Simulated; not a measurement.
# Al2O3: P on a O site, part 2 of 4

What does P on a O site do to the electrons of Al2O3? The defect is relaxed in a supercell and its densities are compared with the perfect crystal's.

DFT PBE, scalar-relativistic, plane waves, PAW. The steps go on from the part before.

## Step 3: Relaxing the defect cell


input.yaml reads:

```yaml
crystal:
  lattice:
    - [-4.7605, -2.748476, 4.331867]
    - [4.7605, -2.748476, 4.331867]
    - [0.0, 5.496952, 4.331867]
  atoms:
    - { symbol: Al, position: [0.3565288139, 0.3554814875, 0.3470281259], spin: 0.5 }
    - { symbol: Al, position: [0.85216, 0.85216, 0.35216] }
    - { symbol: Al, position: [0.85216, 0.35216, 0.85216] }
    - { symbol: Al, position: [0.35216, 0.85216, 0.85216] }
    - { symbol: Al, position: [0.145574175, 0.1560477621, 0.1459565337], spin: 0.5 }
    - { symbol: Al, position: [0.64784, 0.64784, 0.14784] }
    - { symbol: Al, position: [0.64784, 0.14784, 0.64784] }
    - { symbol: Al, position: [0.14784, 0.64784, 0.64784] }
    - { symbol: Al, position: [0.64784, 0.14784, 0.14784] }
    - { symbol: Al, position: [0.1497982372, 0.6405427072, 0.1417314832], spin: 0.5 }
    - { symbol: Al, position: [0.14784, 0.14784, 0.64784] }
    - { symbol: Al, position: [0.64784, 0.64784, 0.64784] }
    - { symbol: Al, position: [0.8497462944, 0.3517888229, 0.3489646324], spin: 0.5 }
    - { symbol: Al, position: [0.35216, 0.85216, 0.35216] }
    - { symbol: Al, position: [0.35216, 0.35216, 0.85216] }
    - { symbol: Al, position: [0.85216, 0.85216, 0.85216] }
    - { symbol: P, position: [0.1016791948, 0.3993500723, 0.2453413824], spin: 0.5 }
    - { symbol: O, position: [0.59666, 0.90334, 0.25] }
    - { symbol: O, position: [0.59666, 0.40334, 0.75] }
    - { symbol: O, position: [0.09666, 0.90334, 0.75] }
    - { symbol: O, position: [0.2560304676, 0.1004133631, 0.4090434319] }
    - { symbol: O, position: [0.7486491769, 0.6021313754, 0.4051214931] }
    - { symbol: O, position: [0.75, 0.09666, 0.90334] }
    - { symbol: O, position: [0.2541789158, 0.6004304022, 0.8977627017] }
    - { symbol: O, position: [0.39680037, 0.2500534018, 0.0983629316] }
    - { symbol: O, position: [0.9060849325, 0.7448366539, 0.0953580479] }
    - { symbol: O, position: [0.8944930196, 0.2501783859, 0.5989703876] }
    - { symbol: O, position: [0.40334, 0.75, 0.59666] }
    - { symbol: O, position: [0.9033016177, 0.0973230056, 0.2474495509] }
    - { symbol: O, position: [0.4059781624, 0.5953050527, 0.2486801256] }
    - { symbol: O, position: [0.40334, 0.09666, 0.75] }
    - { symbol: O, position: [0.90334, 0.59666, 0.75] }
    - { symbol: O, position: [0.7500144997, 0.4057599188, 0.0949581876] }
    - { symbol: O, position: [0.25, 0.90334, 0.09666] }
    - { symbol: O, position: [0.2427347807, 0.4002102566, 0.596271682] }
    - { symbol: O, position: [0.75, 0.90334, 0.59666] }
    - { symbol: O, position: [0.59666, 0.25, 0.40334] }
    - { symbol: O, position: [0.091720554, 0.7484547944, 0.4024861072] }
    - { symbol: O, position: [0.093800276, 0.2462804191, 0.9020194928] }
    - { symbol: O, position: [0.59666, 0.75, 0.90334] }
magnetization:
  spin_polarized: true
basis:
  ecutwfc: 420
  fft_grid_basis: typed
kpoints:
  mp_grid: { grid: [3, 3, 3] }
hamiltonian:
  xc: pbe
  pseudopotentials: { kind: paw }
scf:
  occupations: { method: gaussian, width: 0.05 }
output:
  forces: true
  stress: false
  eigenvalues: false
  bader: false
  write_density: false
  volumetric_format: npy
  populations: true
relax:
  adjacent_minimum: "off"
  max_steps: 25
  f_tol: 0.05
```

The run is started by

```console
$ dft run input.yaml --threads 4 --pin off --max-ram 10240MiB --backend cpu --events-out ev --progress --plain --runs-dir out
```

Standard output:

```text
settings of this run that can trade accuracy for cost: output.eigenvalues: false. Do not mix this run's numbers with those of runs without the same settings; the input reference describes each key
Warning: RAYON_NUM_THREADS=4 ignored (pool sized by the plan → 4); use --threads N
Engine: dft, x86_64-unknown-linux-gnu
Pseudopotentials: kind: paw
Pseudopotential: Al, paw, valence charge 3, recommended cutoff 420 eV (normal), Al.paw
Pseudopotential: P, paw, valence charge 5, recommended cutoff 420 eV (normal), P.paw
Pseudopotential: O, paw, valence charge 6, recommended cutoff 420 eV (normal), O.paw
Functional definition: PBE
  parameter kappa = 0.804
  parameter beta = 0.06672455060314922
  exchange = pbe_x(kappa = kappa, mu = beta*pi^2/3)
  correlation = pbe_c(beta = beta)
Crystal: 40 atoms, lattice volume = 340.072 Å³
Basis set: ecut = 420 eV, 6681 PW (Γ), exchange–correlation on 96×96×96 points (8 copies of the dense FFT grid, shifted against one another)
Bands: 137, of which v1, the nominal top of the filled ones, is band 96 counted from 1 (95 counted from 0)
Symmetry: 1 space group operations
Space group: P1 (ITA 1), of the structure as read, at distance tolerance 7.0e-5 Å
Magnetic group: BNS 1.1 (UNI 1), of the structure as read, at distance tolerance 7.0e-5 Å
k-points: 14 of 27 (time reversal used)
Non-local potential: Al, projectors of the file, l = 0: 2, l = 1: 2, l = 2: 1
Non-local potential: P, projectors of the file, l = 0: 2, l = 1: 2, l = 2: 2
Non-local potential: O, projectors of the file, l = 0: 2, l = 1: 2, l = 2: 1
PAW form: soft (Blöchl's): semilocal exchange-correlation on the pseudo side does not see the compensation charge
PAW one-centre angular grid: Al, 110 points (default); XC on 64 Gauss nodes
PAW one-centre angular grid: P, 110 points (default); XC on 64 Gauss nodes
PAW one-centre angular grid: O, 110 points (default); XC on 64 Gauss nodes
Initial density: superposition of atomic densities (chi_scale 0.1, normalization cell, long waves kept (reshape's long-wave potential 0.39 eV rms))
Starting moments: Σ|m| = 2.5 μB on 5 of 40 sites
Initial wavefunctions: pseudopotential atomic-orbital guess
Functional: x = pbe(κ = 0.804, μ = 0.2195149727645171), c = pbe(β = 0.06672455060314922)
SCF iter   1: F=—  HF=-22468.879867 eV  |F-HF|=—  |Δ(HF+E_count)|=         —  Δρ=6.12e-2 (↑6.00e-2 ↓6.12e-2)  dr2=5.78e1  dr2_m=1.37e-1  M=0.486 μB ∫|m|=0.594 μB  β_m=0.30  ethr=3.10e-3  ⟨swp⟩=8.9  Hψ=20931  notcnv=0  defer=629
preconditioner: auto → Kerker (q_TF=auto, 2.478 Å⁻¹)  [metal: Δε(μ)=0.003 eV  Ē_g=17.896 eV  σ=0.050 eV  W_gap=0.03  n_scr=86 (ndim 8)  ℏωp=27.8 eV  f_vac=0.000  D(μ)=18.53/eV (n_scr^D=172)]
spin=Collinear: Kerker preconditioning applied to the charge; magnetization (m = ρ↑ − ρ↓) channel mixes plain (no charge-response kernel on spin).
SCF iter   2: F=—  HF=-22459.187775 eV  |F-HF|=—  |Δ(HF+E_count)|=    9.69e0  Δρ=3.65e-2 (↑3.56e-2 ↓3.65e-2)  dr2=2.59e1  dr2_m=5.97e-2  M=0.575 μB ∫|m|=0.642 μB  β_m=0.30  ethr=3.10e-3  ⟨swp⟩=2.5  Hψ=6785  notcnv=0  defer=979
SCF iter   3: F=—  HF=-22453.194295 eV  |F-HF|=—  |Δ(HF+E_count)|=    5.99e0  Δρ=1.89e-2 (↑1.74e-2 ↓1.89e-2)  dr2=5.38e0  dr2_m=4.32e-2  M=0.962 μB ∫|m|=0.999 μB  β_m=0.30  ethr=3.10e-3  ⟨swp⟩=3.1  Hψ=5858  notcnv=0  defer=979
SCF iter   4: F=—  HF=-22452.227032 eV  |F-HF|=—  |Δ(HF+E_count)|=   9.67e-1  Δρ=7.51e-3 (↑6.20e-3 ↓7.51e-3)  dr2=7.80e-1  dr2_m=4.40e-2  M=1.000 μB ∫|m|=1.043 μB  β_m=0.30  ethr=2.81e-3  ⟨swp⟩=3.2  Hψ=4886  notcnv=0  defer=955
SCF iter   5: F=—  HF=-22452.160222 eV  |F-HF|=—  |Δ(HF+E_count)|=   6.68e-2  Δρ=5.19e-3 (↑4.38e-3 ↓5.19e-3)  dr2=3.14e-1  dr2_m=3.03e-2  M=1.000 μB ∫|m|=1.039 μB  β_m=0.30  ethr=4.08e-4  ⟨swp⟩=3.0  Hψ=4813  notcnv=0  defer=950
SCF iter   6: F=—  HF=-22452.116753 eV  |F-HF|=—  |Δ(HF+E_count)|=   4.35e-2  Δρ=3.36e-3 (↑2.96e-3 ↓3.36e-3)  dr2=9.45e-2  dr2_m=1.90e-2  M=1.000 μB ∫|m|=1.036 μB  β_m=0.30  ethr=1.64e-4  ⟨swp⟩=2.9  Hψ=5470  notcnv=0  defer=949
SCF iter   7: F=—  HF=-22452.118621 eV  |F-HF|=—  |Δ(HF+E_count)|=   1.87e-3  Δρ=2.40e-3 (↑2.40e-3 ↓2.15e-3)  dr2=3.55e-2  dr2_m=1.24e-2  M=1.000 μB ∫|m|=1.039 μB  β_m=0.30  ethr=4.95e-5  ⟨swp⟩=2.0  Hψ=5510  notcnv=0  defer=950
SCF iter   8: F=—  HF=-22452.120393 eV  |F-HF|=—  |Δ(HF+E_count)|=   1.77e-3  Δρ=1.93e-3 (↑1.93e-3 ↓1.64e-3)  dr2=1.25e-2  dr2_m=8.03e-3  M=1.000 μB ∫|m|=1.044 μB  β_m=0.30  ethr=1.86e-5  ⟨swp⟩=2.0  Hψ=5688  notcnv=0  defer=950
SCF iter   9: F=—  HF=-22452.125796 eV  |F-HF|=—  |Δ(HF+E_count)|=   5.40e-3  Δρ=1.39e-3 (↑1.26e-3 ↓1.39e-3)  dr2=3.50e-3  dr2_m=5.13e-3  M=1.000 μB ∫|m|=1.049 μB  β_m=0.30  ethr=6.52e-6  ⟨swp⟩=2.1  Hψ=6153  notcnv=0  defer=954
Mixer restart at iter 9: flushing history
spin-set hold released at iteration 9 (site moments contracting): the magnetisation degrees of freedom join the quasi-Newton model from the next iteration; the mixer history was flushed
SCF iter  10: F=—  HF=-22452.129829 eV  |F-HF|=—  |Δ(HF+E_count)|=   4.03e-3  Δρ=1.10e-3 (↑9.59e-4 ↓1.10e-3)  dr2=2.72e-3  dr2_m=3.09e-3  M=1.000 μB ∫|m|=1.053 μB  β_m=0.65  ethr=1.83e-6  ⟨swp⟩=2.0  Hψ=5140  notcnv=0  defer=954
preconditioner: auto → Resta (q_TF=auto, 2.478 Å⁻¹)  ε∞=3.6  [insulator: Δε(μ)=0.179 eV  Ē_g=17.296 eV  σ=0.050 eV  W_gap=0.99  n_scr=86 (ndim 8)  ℏωp=27.8 eV  f_vac=0.000  D(μ)=0.08/eV (n_scr^D=0)  ε∞_Penn≈3.6]
spin=Collinear: Resta preconditioning applied to the charge; magnetization (m = ρ↑ − ρ↓) channel mixes plain (no charge-response kernel on spin).
SCF iter  11: F=—  HF=-22452.135942 eV  |F-HF|=—  |Δ(HF+E_count)|=   6.11e-3  Δρ=1.94e-4 (↑1.60e-4 ↓1.94e-4)  dr2=4.09e-4  dr2_m=1.21e-5  M=1.000 μB ∫|m|=1.072 μB  β_m=0.66  ethr=1.42e-6  ⟨swp⟩=3.0  Hψ=7705  notcnv=0  defer=954
SCF iter  12: F=—  HF=-22452.135861 eV  |F-HF|=—  |Δ(HF+E_count)|=   8.04e-5  Δρ=8.04e-5 (↑8.00e-5 ↓8.04e-5)  dr2=8.40e-5  dr2_m=3.29e-6  M=1.000 μB ∫|m|=1.073 μB  β_m=0.70  ethr=2.14e-7  ⟨swp⟩=2.0  Hψ=5855  notcnv=0  defer=955
SCF iter  13: F=—  HF=-22452.135852 eV  |F-HF|=—  |Δ(HF+E_count)|=   9.40e-6  Δρ=3.84e-5 (↑3.84e-5 ↓3.42e-5)  dr2=1.86e-5  dr2_m=4.09e-7  M=1.000 μB ∫|m|=1.073 μB  β_m=0.72  ethr=3.27e-8  ⟨swp⟩=3.0  Hψ=8683  notcnv=0
SCF iter  14: F=-22452.135849 eV  HF=-22452.135849 eV  |F-HF|=6.23e-7  |Δ(HF+E_count)|=   2.60e-6  Δρ=1.34e-5 (↑1.08e-5 ↓1.34e-5)  dr2=2.04e-6  dr2_m=4.66e-8  M=1.000 μB ∫|m|=1.073 μB  ethr=9.74e-9  ⟨swp⟩=3.0  Hψ=8482  notcnv=0
SCF 1 converged in 14 iterations: F = -22452.135849 eV  dr2 = 2.04e-6
relax step   1: F+E_penalty+E_count = -22452.13584859 eV  Δ(F+E_penalty+E_count) = +0.000e0 eV  max|allowed force component| = 8.839e0 eV/Å  Δτ_max = 0.0000 Å  (14 SCF iters, dr2 threshold 6.25e-5 eV, accepted)
[... 14 lines left out ...]
relax step   2: F+E_penalty+E_count = -22456.46289275 eV  Δ(F+E_penalty+E_count) = -4.327e0 eV  max|allowed force component| = 2.869e0 eV/Å  Δτ_max = 0.1941 Å  (6 SCF iters, dr2 threshold 1.00e-4 eV, accepted)
[... 10 lines left out ...]
relax step   3: F+E_penalty+E_count = -22457.29360740 eV  Δ(F+E_penalty+E_count) = -8.307e-1 eV  max|allowed force component| = 9.855e-1 eV/Å  Δτ_max = 0.1914 Å  (6 SCF iters, dr2 threshold 1.00e-4 eV, accepted)
[... 8 lines left out ...]
relax step   4: F+E_penalty+E_count = -22457.58323068 eV  Δ(F+E_penalty+E_count) = -2.896e-1 eV  max|allowed force component| = 2.857e-1 eV/Å  Δτ_max = 0.0737 Å  (5 SCF iters, dr2 threshold 1.00e-4 eV, accepted)
[... 8 lines left out ...]
relax step   5: F+E_penalty+E_count = -22457.59513005 eV  Δ(F+E_penalty+E_count) = -1.190e-2 eV  max|allowed force component| = 7.783e-2 eV/Å  Δτ_max = 0.0205 Å  (5 SCF iters, dr2 threshold 6.86e-6 eV, accepted)
[... 10 lines left out ...]
relax step   6: F+E_penalty+E_count = -22457.59583219 eV  Δ(F+E_penalty+E_count) = -7.021e-4 eV  max|allowed force component| = 1.105e-2 eV/Å  Δτ_max = 0.0051 Å  (6 SCF iters, accepted)
SCF converged after 6 iterations
Magnetization: 1.0000 μB (96.0000 up, 95.0000 down)
Absolute magnetization: 1.0896 μB (∫|ρ↑−ρ↓|, with the PAW one-centre terms)
Spin contamination: 0.0034 ħ² per cell (⟨S²⟩ above its minimum at these occupations)
Per-site moments (μB) at R_I (Å): [(0.007771451543915678, 0.7337893493457395), (0.00040894078973850137, 0.7506991124160282), (-0.0002414121833348899, 0.7655929227331009), (0.00011662193910537522, 0.7471108409708065), (0.007756383422508679, 0.7337942049493814), (0.0004089597601997779, 0.7507465184682931), (0.00011651412304254344, 0.7470904001565086), (-0.00024143180141843122, 0.765651212919693), (0.00014477379243407922, 0.7465366870618666), (-0.0011608170437880801, 0.7284583307956594), (0.0014824684166769976, 0.7591198020364698), (-8.15249927210468e-6, 0.7497566238014632), (-0.0011638512828466743, 0.7284201152162333), (0.00014586015781692523, 0.746509105718493), (0.0014860341079173404, 0.7591283513011988), (-7.812463422769744e-6, 0.7497668176587803), (0.2739900071335558, 0.8590877938658413), (0.0020216390910484635, 0.7508691392585061), (0.0014063297436352393, 0.7606990274614382), (0.001401652497028707, 0.7606963168647928), (0.002879716546189422, 0.7517475635377695), (0.0051418570405901585, 0.7497566238014632), (0.0011809397261502703, 0.7465366870618666), (0.011209232783604488, 0.7574147062517993), (0.0028623385230900317, 0.7517509751654359), (0.005179711154048832, 0.7497668176587803), (0.011202312864945435, 0.7573802428052242), (0.0011800969221414795, 0.746509105718493), (0.012504299763672694, 0.7506991124160282), (0.012506255581467104, 0.7507465184682931), (0.0015253365496192652, 0.7470904001565086), (1.526272613584923e-5, 0.7677770100612388), (0.027329995057634917, 0.7643736388190077), (6.683857705504292e-5, 0.7284583307956594), (0.04976464803296266, 0.7659672378242736), (0.0001411694931581631, 0.7618613763772285), (6.589470994738974e-5, 0.7284201152162333), (0.027258954060646944, 0.7643871455274222), (0.049650825654298326, 0.7659562014341355), (0.00014146650826296191, 0.7618592870211501)]
Free energy (F): -22457.595832 eV
Harris-Foulkes:  -22457.595832 eV  (|F-HF|=1.68e-9)
Internal energy: -22457.595832 eV  (E = F + TS)
E sigma→0 (E₀):  -22457.595832 eV
Fermi energy:    10.672508 eV
--- Per-component energies (eV) ---
  E_band       = 339.618965
  E_kinetic    = 4660.660832
  E_local      = -7693.574334  (includes V_loc(G=0)·N_el)
  E_nonlocal   = 1294.400839
  E_hartree    = 2878.057312
  E_xc         = -2451.887141
  E_vxc        = -2767.456422  (∫ρ·V_xc dr)
  E_paw        = -11703.669319  (= ΣΔE_a)
  E_vpaw       = -910.585191  (= ΣTr[D̂ρ^β])
  E_aug_tail   = 0.058289  (compensation charges beyond the density's cutoff)
  E_ewald      = -9441.642310
  E_smearing   = -0.000000  (= −TS)
  E_closure    = 0.000000  (closes the sum)
  Σ components = -22457.595832   (vs F -22457.595832, Δ=0.00e0)
--- Forces (eV/Å), atoms counted from 1 ---
  atom   1  Al     0.00314902     0.00206253    -0.01065330
  atom   2  Al    -0.00144745     0.00042665     0.00056771
  atom   3  Al    -0.00246381    -0.00023988     0.00356633
  atom   4  Al     0.00059102     0.00153036    -0.00038965
  atom   5  Al     0.00308080    -0.00189691     0.01029924
  atom   6  Al    -0.00022956    -0.00085026    -0.00023185
  atom   7  Al    -0.00002380    -0.00071343     0.00172920
  atom   8  Al    -0.00207309    -0.00124646    -0.00491483
  atom   9  Al     0.00141324    -0.00222814    -0.00348136
  atom  10  Al     0.00223836     0.00105606    -0.00395711
  atom  11  Al     0.00183484     0.00213201     0.00054423
  atom  12  Al     0.00289506    -0.00119461    -0.00114930
  atom  13  Al     0.00047042    -0.00177837     0.00257772
  atom  14  Al     0.00184531     0.00185143     0.00099364
  atom  15  Al     0.00099906    -0.00166904    -0.00054041
  atom  16  Al     0.00233322     0.00060281     0.00196775
  atom  17  P     -0.00667400    -0.00236845    -0.00211823
  atom  18  O     -0.00357203    -0.00022824     0.00070293
  atom  19  O     -0.00211841    -0.00126706     0.00066973
  atom  20  O     -0.00238425     0.00027365    -0.00127296
  atom  21  O     -0.00600866     0.00075204    -0.00350684
  atom  22  O      0.00374821     0.00280935    -0.00017843
  atom  23  O      0.00235046     0.00043712    -0.00025375
  atom  24  O     -0.00086229    -0.00288142    -0.00155061
  atom  25  O     -0.00217651     0.00074170     0.00365732
  atom  26  O      0.00521165    -0.00215280    -0.00113995
  atom  27  O     -0.00027314     0.00099382     0.00056747
  atom  28  O      0.00026914     0.00100290     0.00069973
  atom  29  O      0.00065047     0.00025716     0.00426651
  atom  30  O     -0.00127597    -0.00079561    -0.00236107
  atom  31  O     -0.00040471     0.00013542     0.00074278
  atom  32  O      0.00085788     0.00037375    -0.00040220
  atom  33  O      0.00037552     0.00154597    -0.00877301
  atom  34  O     -0.00185242    -0.00095355     0.00118144
  atom  35  O     -0.00136537     0.00109728     0.00306962
  atom  36  O      0.00112384    -0.00101663     0.00117510
  atom  37  O     -0.00108759     0.00212696    -0.00112424
  atom  38  O      0.00098104     0.00008943     0.01105238
  atom  39  O     -0.00063176    -0.00000625    -0.00049542
  atom  40  O      0.00052630     0.00118427    -0.00153092
  max |Σ_I F_I| component: 2.00e-5 eV/Å
--- Relaxed structure (6 steps of the walk, 6 accepted, 0 SCFs on fresh bases) ---
  F+E_penalty+E_count = -22457.59583219 eV   max|allowed force component| = 1.105e-2 eV/Å
  atoms:
    - { symbol: Al, position: [0.36796464699901826, 0.35121011745058245, 0.3455379790577508] }
    - { symbol: Al, position: [0.8488247654936087, 0.8481377399785018, 0.3553035885678812] }
    - { symbol: Al, position: [0.8526552797500431, 0.35059235287874024, 0.8554458843572281] }
    - { symbol: Al, position: [0.35808201797413686, 0.8543503838061137, 0.8387730907663675] }
    - { symbol: Al, position: [0.1485656253612761, 0.1318447879704285, 0.15321171244255943] }
    - { symbol: Al, position: [0.6516522935780913, 0.6509664405600128, 0.14346524097057245] }
    - { symbol: Al, position: [0.6454411443545662, 0.1416891290676699, 0.6600032803436235] }
    - { symbol: Al, position: [0.14919892983439453, 0.6471439883399668, 0.6433397389171244] }
    - { symbol: Al, position: [0.6528364334221266, 0.1386629434078484, 0.14270991426304871] }
    - { symbol: Al, position: [0.1543507453502444, 0.6879019750880417, 0.12315252242764216] }
    - { symbol: Al, position: [0.14809172294857462, 0.14896065314115156, 0.6417526198685002] }
    - { symbol: Al, position: [0.6473335481205578, 0.6458722541245338, 0.6527664111328421] }
    - { symbol: Al, position: [0.8118635431512087, 0.34549430810421994, 0.37569008892463407] }
    - { symbol: Al, position: [0.36113742289743633, 0.8469979082009376, 0.3560743412602767] }
    - { symbol: Al, position: [0.3508283910705942, 0.3516995792471423, 0.8570156840600266] }
    - { symbol: Al, position: [0.8539250958396737, 0.852443365208375, 0.8460260415320485] }
    - { symbol: P, position: [0.07623493736600012, 0.4235443630375576, 0.24942956002286792] }
    - { symbol: O, position: [0.5976007725211769, 0.9021892222505201, 0.24938035737321446] }
    - { symbol: O, position: [0.5956388754553643, 0.4015837696828571, 0.7502505751428613] }
    - { symbol: O, position: [0.09820549150511271, 0.904147558742156, 0.7485272298767691] }
    - { symbol: O, position: [0.2560880121464902, 0.08609722520542867, 0.40481992853409327] }
    - { symbol: O, position: [0.7359988701548092, 0.6004403308732983, 0.4084310486878405] }
    - { symbol: O, position: [0.7508270704791099, 0.09383682238047153, 0.9022484677146608] }
    - { symbol: O, position: [0.2562008214218967, 0.6025826573963355, 0.8928383174533396] }
    - { symbol: O, position: [0.41373531593161395, 0.24368888555352342, 0.09393292473570991] }
    - { symbol: O, position: [0.8993801672804611, 0.7637545432806752, 0.09035319415383392] }
    - { symbol: O, position: [0.8971964645968975, 0.24358087523525507, 0.6059633215361803] }
    - { symbol: O, position: [0.40593992970765613, 0.74898558732908, 0.5965238449653509] }
    - { symbol: O, position: [0.8968053507012379, 0.08713584744238906, 0.2505666928906318] }
    - { symbol: O, position: [0.4126276659744888, 0.6029958250691946, 0.2481855952545888] }
    - { symbol: O, position: [0.4019223475097239, 0.09786295356471802, 0.749369459314058] }
    - { symbol: O, position: [0.9052962067001684, 0.5944958197452717, 0.7493852104690492] }
    - { symbol: O, position: [0.7388387007099428, 0.40123776784320603, 0.09614867095198326] }
    - { symbol: O, position: [0.2626860055770211, 0.9088107330755968, 0.08581659457085944] }
    - { symbol: O, position: [0.2512313066550717, 0.401748178199836, 0.593891963542117] }
    - { symbol: O, position: [0.7491652102632274, 0.9013368136156632, 0.5989461706468835] }
    - { symbol: O, position: [0.5909968888340738, 0.23709997957114617, 0.4129452409605763] }
    - { symbol: O, position: [0.0985635463886792, 0.7609642234555742, 0.40261313405601934] }
    - { symbol: O, position: [0.09805438729114146, 0.24854418496205385, 0.9048425286571673] }
    - { symbol: O, position: [0.5984475368830813, 0.7506357874139234, 0.8998281270972164] }
--- Löwdin populations: 40 sites ---
  site symbol       q [e]    m [muB]
     0     Al      1.8159     0.0315
     1     Al      1.7045     0.0010
     2     Al      1.7070    -0.0013
     3     Al      1.7001     0.0001
     4     Al      1.8159     0.0315
     5     Al      1.7045     0.0010
     6     Al      1.7001     0.0001
     7     Al      1.7070    -0.0013
     8     Al      1.6995    -0.0002
     9     Al      1.8672    -0.0036
    10     Al      1.7049     0.0051
    11     Al      1.7074    -0.0002
    12     Al      1.8672    -0.0036
    13     Al      1.6995    -0.0002
    14     Al      1.7049     0.0051
    15     Al      1.7073    -0.0002
    16      P      5.2018     0.6768
    17      O      6.8082     0.0021
    18      O      6.8004     0.0016
    19      O      6.8004     0.0016
    20      O      6.8047     0.0032
    21      O      6.8055     0.0060
    22      O      6.8074     0.0013
    23      O      6.7992     0.0121
    24      O      6.8047     0.0032
    25      O      6.8055     0.0060
    26      O      6.7992     0.0120
    27      O      6.8074     0.0013
    28      O      6.8008     0.0141
    29      O      6.8008     0.0141
    30      O      6.8082     0.0017
    31      O      6.7958     0.0001
    32      O      6.7916     0.0304
    33      O      6.8066     0.0002
    34      O      6.7824     0.0533
    35      O      6.8019     0.0002
    36      O      6.8066     0.0002
    37      O      6.7916     0.0304
    38      O      6.7824     0.0531
    39      O      6.8019     0.0002
  spilling = 0.008231 (of n_electrons = 191.000000)
settings of this run that can trade accuracy for cost: output.eigenvalues: false. Do not mix this run's numbers with those of runs without the same settings; the input reference describes each key
```

Wall time 2.1 min (4 threads of Intel Xeon Platinum 8488C (Sapphire Rapids), shared host); peak memory 1.8 GiB.

| step | energy from step 1 (eV) | largest force component (eV/Å) |
| --- | --- | --- |
| 1 | 0.000 | 8.839 |
| 2 | -4.327 | 2.869 |
| 3 | -5.158 | 0.985 |
| 4 | -5.447 | 0.286 |
| 5 | -5.459 | 0.078 |
| 6 | -5.460 | 0.011 |

(Continued in part 3 of 4.)
